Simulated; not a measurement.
**MgO2: a stacking-fault curve**

Aim: for MgO2, slide the crystal rigidly across a (0 0 1) plane.

Method: DFT PBEsol, scalar-relativistic, plane waves, PAW.

## (1) Starting point

It takes space group R-3m (No. 166, trigonal). The conventional cell has a = 3.210 Å, b = 3.210 Å, c = 10.482 Å, α = 90.00°, β = 90.00°, γ = 120.00°. Mg (site symmetry -3m) is surrounded by 6 O at 2.11 Å. O (site symmetry 3m) is surrounded by 1 O at 1.49 Å and 3 Mg at 2.11 Å.

Coordinates:

```
CELL_PARAMETERS angstrom
-1.60476 -2.77953 0.00000
1.60476 -2.77953 0.00000
0.00000 0.00000 10.48194
ATOMIC_POSITIONS crystal
Mg 0.00000 0.00000 0.00000
Mg 0.33333 0.33333 0.33333
Mg 0.66667 0.66667 0.66667
O 0.00000 0.00000 0.42879
O 0.33333 0.33333 0.76212
O 0.66667 0.66667 0.09545
O 0.00000 0.00000 0.57121
O 0.33333 0.33333 0.90455
O 0.66667 0.66667 0.23788
```

It goes back to an entry of the Materials Project, which need not be the stable form.

No relaxation comes first: the listed cell is the starting point.

## (2) Zero of the scan

The input, input.yaml:

```yaml
crystal:
  lattice:
    - [-1.604761016, -2.7795276138, 0.0]
    - [1.604761016, -2.7795276138, 0.0]
    - [0.0, 0.0, 10.4819366247]
  atoms:
    - { symbol: Mg, position: [0.0, 0.0, 0.0] }
    - { symbol: Mg, position: [0.3333333333, 0.3333333333, 0.3333333333] }
    - { symbol: Mg, position: [0.6666666667, 0.6666666667, 0.6666666667] }
    - { symbol: O, position: [1.0, 1.0, 0.428786] }
    - { symbol: O, position: [0.3333333333, 0.3333333333, 0.7621193333] }
    - { symbol: O, position: [0.6666666667, 0.6666666667, 0.0954526667] }
    - { symbol: O, position: [1.0, 1.0, 0.571214] }
    - { symbol: O, position: [0.3333333333, 0.3333333333, 0.9045473333] }
    - { symbol: O, position: [0.6666666667, 0.6666666667, 0.2378806667] }
basis:
  ecutwfc: 420
kpoints:
  mp_grid: { grid: [10, 10, 3] }
hamiltonian:
  xc: pbesol
scf:
  occupations: { method: gaussian, width: 0.05 }
output:
  forces: true
  stress: true
  eigenvalues: true
  write_density: true
  write_potential: true
  elf: true
  volumetric_format: npy
```

The run is started by

```
$ dft run input.yaml --threads 2 --pin off --max-ram 5120MiB --backend cpu --events-out ev --progress --plain --runs-dir out
```

The program printed, cut to the lines that bear on the results:

```text
Warning: RAYON_NUM_THREADS=2 ignored (pool sized by the plan → 2); use --threads N
[...]
Pseudopotentials: kind: paw
Pseudopotential: Mg, paw, valence charge 10, recommended cutoff 420 eV (normal), Mg.paw
Pseudopotential: O, paw, valence charge 6, recommended cutoff 420 eV (normal), O.paw
Functional definition: PBEsol
[...]
Crystal: 9 atoms, lattice volume = 93.509 Å³
Basis set: ecut = 420 eV, 1871 PW (Γ), exchange–correlation on 48×48×144 points (8 copies of the dense FFT grid, shifted against one another)
Bands: 42, of which v1, the nominal top of the filled ones, is band 33 counted from 1 (32 counted from 0)
Symmetry: 36 space group operations
Space group: R-3m (ITA 166), of the structure as read, at distance tolerance 4.5e-5 Å
k-points: 36 of 300
[...]
SCF iter   1: F=—  HF=-9100.971823 eV  |F-HF|=—  |Δ(HF+E_count)|=         —  Δρ=1.34e-2  dr2=1.49e-1  ethr=1.77e-3  ⟨swp⟩=6.2  Hψ=6232  notcnv=0  defer=3
[...]
SCF iter   6: F=-9100.926689 eV  HF=-9100.926689 eV  |F-HF|=2.77e-8  |Δ(HF+E_count)|=   7.74e-7  Δρ=6.72e-6  dr2=5.47e-8  ethr=1.52e-10  ⟨swp⟩=11.5  Hψ=10964  notcnv=0
[...]
SCF converged after 6 iterations
Free energy (F): -9100.926689 eV
[...]
E sigma→0 (E₀):  -9100.926689 eV
Fermi energy:    7.449188 eV
[...]
--- Forces (eV/Å), atoms counted from 1 ---
  atom   1  Mg     0.00000000     0.00000000     0.00000000
  atom   2  Mg     0.00000000     0.00000000     0.00000000
  atom   3  Mg    -0.00000000     0.00000000     0.00000000
  atom   4  O      0.00000000    -0.00000000     0.30407777
  atom   5  O     -0.00000000     0.00000000     0.30407777
  atom   6  O      0.00000000     0.00000000     0.30407777
  atom   7  O      0.00000000     0.00000000    -0.30407777
  atom   8  O      0.00000000     0.00000000    -0.30407777
[...]
--- Stress (GPa, compression-positive) ---
       -3.743855       0.000000      -0.000000
       -0.000000      -3.743855      -0.000000
       -0.000000      -0.000000      -7.002383
  P = ⅓ Tr σ = -4.8300 GPa (-48.300 kbar)
--- Band table (eV; the first three rows and the last of 36) ---
[...]
```


Density in a lattice plane of the grid's cell (edges 3.21 and 10.48 Å, at 0.000 of the third edge), which holds Mg and O.

Ten even steps from '0' (0.02 e/Å³) to '9' (31.41 e/Å³):
```
10000000
00000000
00000000
00000000
00000000
00000000
00000000
10000000
11000001
00000000
11000001
10000000
00000000
00000000
00000000
00000000
00000000
00000000
10000000
93000003
```
Columns run along the first of these edges and rows up along the second, over one cell in 8 and 20 even steps from the bottom left corner. Atoms in the plane (fractional): Mg at (0.00, 0.00), O at (0.00, 0.43), O at (0.00, 0.57).

ELF in the same plane.

Values, 12 rows by 6 columns:
```
0.07 0.04 0.61 0.77 0.61 0.04
0.01 0.02 0.08 0.12 0.08 0.02
0.02 0.10 0.62 0.79 0.62 0.10
0.27 0.20 0.04 0.03 0.05 0.20
0.34 0.88 0.61 0.05 0.61 0.88
0.69 0.37 0.08 0.01 0.08 0.37
0.34 0.88 0.61 0.05 0.61 0.88
0.27 0.20 0.05 0.03 0.04 0.20
0.02 0.10 0.62 0.79 0.62 0.10
0.01 0.02 0.08 0.12 0.08 0.02
0.07 0.04 0.61 0.77 0.61 0.04
0.17 0.38 0.04 0.07 0.04 0.38
```
Columns run along the first of these edges and rows up along the second, over one cell in 6 and 12 even steps from the bottom left corner. Atoms in the plane (fractional): Mg at (0.00, 0.00), O at (0.00, 0.43), O at (0.00, 0.57).

Both are smooth fields of the valence electrons: close to the nuclei they are not physical.

Outside the cores ELF peaks at 0.91 in the shell around O, 0.7 Å from O; 0.89 beside O, off the lines to its neighbours, 0.7 Å from O; 0.68 on the O–O line, 0.7 Å from O.

The cell is repeated 3 times, 9 atoms in all. The reference gives a free energy of -9100.9267 eV, pressure -4.83 GPa, largest force 0.304 eV/Å and gap on the mesh 2.30 eV.

## (3) The scan: a stacking-fault curve

The cut lies on the cell's a–b face, a (0 0 1) plane of area 8.92 Å², between layers 1.49 Å apart (O below, O above); the cell is 10.5 Å thick. Vector c is tilted by f times 1·a + 0·b (length 3.210 Å) with the atoms' Cartesian places fixed: one unrelaxed fault per cell.

## (4) f = 0.200

The input, input.yaml:

```yaml
crystal:
  lattice:
    - [-1.604761016, -2.7795276138, 0.0]
    - [1.604761016, -2.7795276138, 0.0]
    - [-0.3209522032, -0.5559055228, 10.4819366247]
  atoms:
    - { symbol: Mg, position: [-0.16666, 0.0, 0.8333] }
    - { symbol: Mg, position: [0.3000066667, 0.3333333333, 0.1666333333] }
    - { symbol: Mg, position: [0.5666733333, 0.6666666667, 0.4999666667] }
    - { symbol: O, position: [0.9475828, 1.0, 0.262086] }
    - { symbol: O, position: [0.2142494667, 0.3333333333, 0.5954193333] }
    - { symbol: O, position: [0.4809161333, 0.6666666667, 0.9287526667] }
    - { symbol: O, position: [0.9190972, 1.0, 0.404514] }
    - { symbol: O, position: [0.1857638667, 0.3333333333, 0.7378473333] }
    - { symbol: O, position: [0.6524305333, 0.6666666667, 0.0711806667] }
basis:
  ecutwfc: 420
kpoints:
  mp_grid: { grid: [10, 10, 3] }
hamiltonian:
  xc: pbesol
scf:
  occupations: { method: gaussian, width: 0.05 }
output:
  forces: true
  stress: true
  eigenvalues: true
  write_density: true
  write_potential: true
  elf: true
  volumetric_format: npy
```

The run is started by

```
$ dft run input.yaml --threads 2 --pin off --max-ram 5120MiB --backend cpu --events-out ev --progress --plain --runs-dir out
```

The program printed, cut to the lines that bear on the results:

```text
Warning: RAYON_NUM_THREADS=2 ignored (pool sized by the plan → 2); use --threads N
[...]
Pseudopotentials: kind: paw
Pseudopotential: Mg, paw, valence charge 10, recommended cutoff 420 eV (normal), Mg.paw
Pseudopotential: O, paw, valence charge 6, recommended cutoff 420 eV (normal), O.paw
Functional definition: PBEsol
[...]
Crystal: 9 atoms, lattice volume = 93.509 Å³
Basis set: ecut = 420 eV, 1853 PW (Γ), exchange–correlation on 48×48×144 points (8 copies of the dense FFT grid, shifted against one another)
Bands: 42, of which v1, the nominal top of the filled ones, is band 33 counted from 1 (32 counted from 0)
Symmetry: 2 space group operations
Space group: P-1 (ITA 2), of the structure as read, at distance tolerance 4.5e-5 Å
k-points: 152 of 300
[...]
SCF iter   1: F=—  HF=-9100.586867 eV  |F-HF|=—  |Δ(HF+E_count)|=         —  Δρ=1.31e-2  dr2=1.40e-1  ethr=1.77e-3  ⟨swp⟩=6.0  Hψ=26204  notcnv=0  defer=59
[...]
SCF iter   8: F=-9100.543837 eV  HF=-9100.543837 eV  |F-HF|=7.07e-9  |Δ(HF+E_count)|=   2.73e-8  Δρ=4.82e-6  dr2=3.03e-8  ethr=1.52e-10  ⟨swp⟩=12.1  Hψ=44750  notcnv=0
[...]
SCF converged after 8 iterations
Free energy (F): -9100.543837 eV
[...]
E sigma→0 (E₀):  -9100.543837 eV
Fermi energy:    6.977489 eV
[...]
--- Forces (eV/Å), atoms counted from 1 ---
  atom   1  Mg     0.09548756     0.07837390     0.34142713
  atom   2  Mg    -0.09548756    -0.07837390    -0.34142713
  atom   3  Mg     0.00000000     0.00000000     0.00000000
  atom   4  O      0.02833630     0.04999053     0.36269669
  atom   5  O     -0.01978695    -0.06530803     0.33132473
  atom   6  O     -0.89102610    -1.16696023     1.50748499
  atom   7  O      0.01978695     0.06530803    -0.33132473
  atom   8  O     -0.02833630    -0.04999053    -0.36269669
[...]
--- Stress (GPa, compression-positive) ---
       -1.971859       0.248743       2.296971
        0.248744      -5.516411       4.015008
        2.296968       4.015007     -12.059807
  P = ⅓ Tr σ = -6.5160 GPa (-65.160 kbar)
--- Band table (eV; the first three rows and the last of 152) ---
[...]
```

It took 12 s on 2 threads of Oxide Virtual Turin-like (Zen 5), shared host; peak memory 0.68 GiB.

Density in a lattice plane of the grid's cell (edges 3.21 and 10.50 Å, at 0.000 of the third edge), which holds Mg and O.

Values in e/Å³, 12 rows by 6 columns:
```
 0.12  0.27  0.40  0.23  0.12  0.17
 3.12  0.13  0.14  0.14  3.91 29.27
 0.12  0.23  0.41  0.27  0.12  0.15
 0.03  0.09  0.18  0.13  0.05  0.02
 0.05  0.18  0.45  0.34  0.11  0.04
 0.22  0.14  0.15  0.14  0.15  0.24
 6.21  0.82  0.11  0.11  0.84  6.06
 1.53  0.35  0.06  0.05  0.25  1.24
 6.68  1.30  0.15  0.09  0.52  4.63
 0.24  0.16  0.14  0.16  0.13  0.19
 0.03  0.08  0.28  0.46  0.23  0.06
 0.04  0.09  0.14  0.15  0.09  0.04
```
Columns run along the first of these edges and rows up along the second, over one cell in 6 and 12 even steps from the bottom left corner. Atoms in the plane (fractional): Mg at (0.83, 0.83), O at (0.95, 0.26), O at (0.92, 0.40).

ELF in the same plane.

Ten even steps from ' ' (0.01) to '@' (0.89):
```
..**##**--      
  ==####==  ..::
==  ....  ::----
--  ----....====
  ==%%%%##..    
  ..--==--..    
    ..::..      
  --##%%##--    
  ..--====::    
::..        ::::
%%%%--    **@@##
**@@**  ..%%@@==
**==..    ::==##
**##--    --##**
++@@%%..  ##@@##
####--    ..**##
                
    --**##**::  
    ..++####--  
    ........    
```
Columns run along the first of these edges and rows up along the second, over one cell in 8 and 20 even steps from the bottom left corner. Atoms in the plane (fractional): Mg at (0.83, 0.83), O at (0.95, 0.26), O at (0.92, 0.40).

Both are smooth fields of the valence electrons: close to the nuclei they are not physical.

The highest ELF values outside the cores: 0.90 in the shell around O, 0.7 Å from O; 0.90 on the O–Mg line, 0.7 Å from O; 0.90 beside O, off the lines to its neighbours, 0.7 Å from O.

(Part 1 of 2 ends here.)
